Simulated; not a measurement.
# C4H10BF: a spread of methods and bases, part 2 of 2

Gaussian basis; the settings change from run to run.

## 8. wPBEh/6-31G*

in.yaml

```yaml
crystal:
  periodic: [false, false, false]
  atoms:
    - {symbol: C, position_ang: [0.361976, -2.404596, -1.042845]}
    - {symbol: C, position_ang: [0.874825, -1.077428, -0.497916]}
    - {symbol: B, position_ang: [-0.204174, -0.081689, 0.048905]}
    - {symbol: F, position_ang: [-1.420263, -0.563878, 0.327291]}
    - {symbol: C, position_ang: [0.054600, 1.444755, 0.288873]}
    - {symbol: C, position_ang: [-0.942879, 2.171853, 1.182103]}
    - {symbol: H, position_ang: [-0.279198, -2.253624, -1.914756]}
    - {symbol: H, position_ang: [-0.233616, -2.934575, -0.296793]}
    - {symbol: H, position_ang: [1.180035, -3.062026, -1.345880]}
    - {symbol: H, position_ang: [1.501260, -0.560984, -1.235231]}
    - {symbol: H, position_ang: [1.559323, -1.257285, 0.346291]}
    - {symbol: H, position_ang: [1.082267, 1.585270, 0.645032]}
    - {symbol: H, position_ang: [0.061100, 1.899662, -0.714442]}
    - {symbol: H, position_ang: [-1.962690, 2.060523, 0.808226]}
    - {symbol: H, position_ang: [-0.929841, 1.771192, 2.198668]}
    - {symbol: H, position_ang: [-0.725529, 3.240431, 1.246772]}
basis:
  gaussian: {orbitals: "6-31G*"}
hamiltonian: {xc: {name: wPBEh}}
```

Launch:

```bash
$ dft run in.yaml --threads 4 --pin off --events-out ev --progress --plain --max-ram 11315MiB
```

The log of the run:

```text
Functional definition: wPBEh
  name "wPBEh"
  cite "Heyd, Scuseria & Ernzerhof, J. Chem. Phys. 118, 8207 (2003) doi:10.1063/1.1564060"
  cite "Krukau, Vydrov, Izmaylov & Scuseria, J. Chem. Phys. 125, 224106 (2006) doi:10.1063/1.2404663"
  cite "Heyd & Scuseria, J. Chem. Phys. 120, 7274 (2004) doi:10.1063/1.1668634"
  cite "Ernzerhof & Perdew, J. Chem. Phys. 109, 3313 (1998) doi:10.1063/1.476928"
  cite "Perdew, Burke & Ernzerhof, Phys. Rev. Lett. 77, 3865 (1996) doi:10.1103/PhysRevLett.77.3865"
  parent pbe
  parameter a = 0.25
  parameter omega = 0.11/bohr
  exchange = wpbe_x - a*pbe_x_sr(omega) + a*exact_x_sr(omega)
  correlation = pbe_c
1434 factors; their error is unknown
142 factors; integrals over basis functions are off by at most 2.2e-7 eV
mean field evaluation 1: about -7689.3440 eV, gradient 6.2e1 eV
mean field evaluation 2: about -7686.9618 eV, gradient 6.9e1 eV
mean field evaluation 4: about -7698.2503 eV, gradient 1.9e0 eV
mean field evaluation 8: about -7698.2145 eV, gradient 4.8e-2 eV
mean field -7698.21455464 eV, -282.9041668458 hartree, gradient 7.9e-5 eV, S^2 0.000000; 0 other end points of the search recorded, 0 dependent functions left out
reference -7698.21457912 eV, -282.9041677455 hartree; 24, 24 occupied and 86, 86 virtual orbitals, 1434 factors
Total energy: -7698.21457912 eV, -282.9041677455 hartree
```

It took 0.7 s on 4 threads of Intel Xeon 6975P-C, shared host.

## 9. MP2/def2-TZVPD

This run has the search for lower states set to full.

Edit in.yaml of step 8 so:

```diff
@@ -20,3 +20,6 @@
 basis:
-  gaussian: {orbitals: "6-31G*"}
-hamiltonian: {xc: {name: wPBEh}}
+  gaussian: {orbitals: def2-TZVPD}
+hamiltonian: {xc: {name: HF}}
+correlation: {method: mp2}
+scf: {lower_state_search: full}
+output: {forces: true}
```

Launched as before.

The log of the run:

```text
Functional definition: HF
  name "HF"
  cite "Fock, Z. Phys. 61, 126 (1930) doi:10.1007/BF01340294"
  parent pbe
  exchange = exact_x
  correlation = 0
2186 factors; integrals over basis functions are off by at most 8.3e-4 eV
mean field evaluation 1: about -7658.0381 eV, gradient 4.4e1 eV
mean field evaluation 2: about -7658.0787 eV, gradient 4.4e1 eV
mean field evaluation 4: about -7662.8057 eV, gradient 4.4e0 eV
mean field evaluation 8: about -7662.8706 eV, gradient 3.1e-1 eV
mean field -7662.87102690 eV, -281.6053161580 hartree, gradient 4.9e-6 eV, S^2 0.000000; 0 other end points of the search recorded, 0 dependent functions left out
6 core orbitals not correlated: weight in the atoms' cores, before any rotation towards them, 1.000 or more for the frozen orbitals, at most 0.000 for the correlated occupied ones
reference -7662.87102690 eV, -281.6053161580 hartree; 18, 18 occupied and 291, 291 virtual orbitals, 2186 factors
second order -28.01023384 eV of doubles, -0.00000000 eV of singles
the calculation of the forces begins
mean field evaluation 16: about -7662.8710 eV, gradient 4.9e-6 eV
Total energy: -7690.88126074 eV, -282.6346732657 hartree
Atom 0 at     0.361976    -2.404596    -1.042845 Å, force    -0.076278    -0.131936    -0.057714 eV/Å
Atom 1 at     0.874825    -1.077428    -0.497916 Å, force     0.181918     0.057770     0.014035 eV/Å
Atom 2 at    -0.204174    -0.081689     0.048905 Å, force     0.128775     0.050183    -0.029862 eV/Å
Atom 3 at    -1.420263    -0.563878     0.327291 Å, force    -0.254261    -0.101221     0.058456 eV/Å
Atom 4 at     0.054600     1.444755     0.288873 Å, force     0.149747     0.076846    -0.089845 eV/Å
Atom 5 at    -0.942879     2.171853     1.182103 Å, force    -0.113662     0.056966     0.100559 eV/Å
Atom 6 at    -0.279198    -2.253624    -1.914756 Å, force     0.018014     0.002621     0.019934 eV/Å
Atom 7 at    -0.233616    -2.934575    -0.296793 Å, force     0.020479     0.015877    -0.010286 eV/Å
Atom 8 at     1.180035    -3.062026    -1.345880 Å, force    -0.021957     0.019784     0.009488 eV/Å
Atom 9 at     1.501260    -0.560984    -1.235231 Å, force    -0.016260    -0.010541     0.006882 eV/Å
Atom 10 at     1.559323    -1.257285     0.346291 Å, force    -0.018032    -0.000388    -0.011030 eV/Å
Atom 11 at     1.082267     1.585270     0.645032 Å, force    -0.019792    -0.004784     0.001128 eV/Å
Atom 12 at     0.061100     1.899662    -0.714442 Å, force    -0.007130    -0.009875     0.016956 eV/Å
Atom 13 at    -1.962690     2.060523     0.808226 Å, force     0.027672     0.002728    -0.000620 eV/Å
Atom 14 at    -0.929841     1.771192     2.198668 Å, force     0.005769     0.006630    -0.025227 eV/Å
Atom 15 at    -0.725529     3.240431     1.246772 Å, force    -0.005001    -0.030661    -0.002853 eV/Å
Dipole moment:     0.249026     0.098834    -0.057080 e Å
```

Wall time 15 s (4 threads of Intel Xeon 6975P-C, shared host); peak memory 1.4 GiB.

Largest force 0.280 eV/Å, dipole 1.32 D.

## 10. B97M-V/def2-TZVPD

This run has multiplicity 3.

Edit in.yaml of step 9 so:

```diff
@@ -21,5 +21,4 @@
   gaussian: {orbitals: def2-TZVPD}
-hamiltonian: {xc: {name: HF}}
-correlation: {method: mp2}
-scf: {lower_state_search: full}
+magnetization: {spin_polarized: true, initial_magnetization: 2}
+hamiltonian: {xc: {name: B97M-V}}
 output: {forces: true}
```

The command is unchanged.

The log of the run:

```text
Functional definition: B97M-V
  name "B97M-V"
  cite "Mardirossian & Head-Gordon, J. Chem. Phys. 142, 074111 (2015) doi:10.1063/1.4907719"
  cite "Becke, J. Chem. Phys. 107, 8554 (1997) doi:10.1063/1.475007"
  cite "Vydrov & Van Voorhis, J. Chem. Phys. 133, 244103 (2010) doi:10.1063/1.3521275"
  # Of w^i u^j: cxij and so on, Table III.
  parameter cx00 = 1.000
  parameter cx01 = 1.308
  parameter cx02 = 1.901
  parameter cx10 = 0.416
  parameter cx11 = 3.070
  parameter css00 = 1.000
  parameter css02 = -1.855
  parameter css10 = -5.668
  parameter css32 = -20.497
  parameter css42 = -20.364
  parameter cos00 = 1.000
  parameter cos01 = 1.573
  parameter cos03 = -6.298
  parameter cos10 = 2.535
  parameter cos32 = -6.427
  parameter b = 6.0
  parameter c = 0.01
  gx(w, u) = cx00 + cx01*u + cx02*u^2 + (cx10 + cx11*u)*w
  gss(w, u) = css00 + css02*u^2 + css10*w + (css32*w^3 + css42*w^4)*u^2
  gos(w, u) = cos00 + cos01*u + cos03*u^3 + cos10*w + cos32*w^3*u^2
  exchange = spin_sum(e_x_unif_s*gx(b97_w, b97_u_x))
  correlation = spin_sum(e_c_pw_mod_same_spin*gss(b97_w, b97_u_same))
      + integral(e_c_pw_mod_opposite_spin*gos(b97_w_opposite, b97_u_opposite)) + vv10(b, c)
1568 factors; their error is unknown
mean field evaluation 1: about -7687.5012 eV, gradient 5.6e1 eV
mean field evaluation 2: about -7663.5539 eV, gradient 8.4e1 eV
mean field evaluation 4: about -7702.8992 eV, gradient 8.6e0 eV
mean field evaluation 8: about -7703.2125 eV, gradient 4.0e-1 eV
mean field evaluation 16: about -7703.1547 eV, gradient 1.4e-3 eV
mean field evaluation 32: about -7701.3920 eV, gradient 6.4e0 eV
mean field -7703.15466099 eV, -283.0857124057 hartree, gradient 1.9e-5 eV, S^2 2.004372; 6 other end points of the search recorded, 0 dependent functions left out
the calculation of the forces begins
reference -7703.15477357 eV, -283.0857165427 hartree; 25, 23 occupied and 290, 292 virtual orbitals, 1568 factors
Total energy: -7703.15477357 eV, -283.0857165427 hartree
Atom 0 at     0.361976    -2.404596    -1.042845 Å, force    -0.976571     0.651755     0.246189 eV/Å
Atom 1 at     0.874825    -1.077428    -0.497916 Å, force     2.744613    -1.238662    -0.699972 eV/Å
Atom 2 at    -0.204174    -0.081689     0.048905 Å, force    -2.182590    -0.869377     0.510266 eV/Å
Atom 3 at    -1.420263    -0.563878     0.327291 Å, force    -1.142783    -0.451951     0.258201 eV/Å
Atom 4 at     0.054600     1.444755     0.288873 Å, force     1.240149     2.822452    -0.214277 eV/Å
Atom 5 at    -0.942879     2.171853     1.182103 Å, force    -0.301677    -1.159524     0.046905 eV/Å
Atom 6 at    -0.279198    -2.253624    -1.914756 Å, force     0.112928    -0.042027     0.074431 eV/Å
Atom 7 at    -0.233616    -2.934575    -0.296793 Å, force     0.159973     0.065307    -0.125351 eV/Å
Atom 8 at     1.180035    -3.062026    -1.345880 Å, force     0.239059     0.243731     0.092863 eV/Å
Atom 9 at     1.501260    -0.560984    -1.235231 Å, force    -0.225839     0.035410    -0.059103 eV/Å
Atom 10 at     1.559323    -1.257285     0.346291 Å, force     0.082737    -0.224207     0.124884 eV/Å
Atom 11 at     1.082267     1.585270     0.645032 Å, force    -0.103326    -0.168233     0.132340 eV/Å
Atom 12 at     0.061100     1.899662    -0.714442 Å, force    -0.139989     0.203726    -0.115222 eV/Å
Atom 13 at    -1.962690     2.060523     0.808226 Å, force     0.195040     0.075011     0.043903 eV/Å
Atom 14 at    -0.929841     1.771192     2.198668 Å, force     0.017679     0.093274    -0.103828 eV/Å
Atom 15 at    -0.725529     3.240431     1.246772 Å, force     0.280598    -0.036686    -0.212231 eV/Å
Dipole moment:     0.266393     0.104816    -0.061790 e Å
```

Run time: 24 s. Hardware: 4 threads of Intel Xeon 6975P-C, shared host; peak memory 1.1 GiB.

Largest force 3.091 eV/Å, dipole 1.41 D, ⟨S²⟩ 2.004.

## 11. The runs in one table

| level | charge | multiplicity | geometry | functions | energy (eV) | time |
| --- | --- | --- | --- | --- | --- | --- |
| BHLYP/aug-pcseg-2 | 1 | 2 | relaxed | 506 | -7695.433 | 19 s |
| SVWN5/cc-pVTZ-DK | 0 | 1 | relaxed | 320 | -7647.566 | 1.3 s |
| SVWN5/cc-pVTZ-DK | 0 | 1 | shaken | 320 | -7647.259 | 1.9 s |
| wB97M-V/def2-TZVPP | 0 | 1 | relaxed | 326 | -7706.029 | 7.5 s |
| B97M-V/x2c-TZVPPall | 0 | 1 | relaxed | 326 | -7713.374 | 3.1 s |
| B97/x2c-TZVPPall | 0 | 1 | shaken | 326 | -7707.532 | 6 s |
| wPBEh/6-31G* | 0 | 1 | relaxed | 110 | -7698.215 | 0.7 s |
| MP2/def2-TZVPD | 0 | 1 | relaxed | 315 | -7690.881 | 15 s |
| B97M-V/def2-TZVPD | 0 | 3 | relaxed | 315 | -7703.155 | 24 s |

## 12. Results

The summary covers parts 1 to 2.

```
                                         quantity                    value
                                             runs                        9
                                         quickest      wPBEh/6-31G*, 0.7 s
                                          slowest  B97M-V/def2-TZVPD, 24 s
spread of total energies, same state and geometry                  65.8 eV
                  dipole, same state and geometry           1.30 to 1.32 D
```

What this shows: Run time spans a factor of 34, from wPBEh/6-31G* to B97M-V/def2-TZVPD. The jobs differ in tasks and options as well as level. Total energies at one charge and spin differ by 66 eV between levels, so only differences within one level mean anything. At the PBE0-D4/def2-TZVP geometry and in the same state, runs without warnings or point charges leave forces up to 0.28 eV/Å (MP2/def2-TZVPD), against 10.3 eV/Å where the atoms were moved.
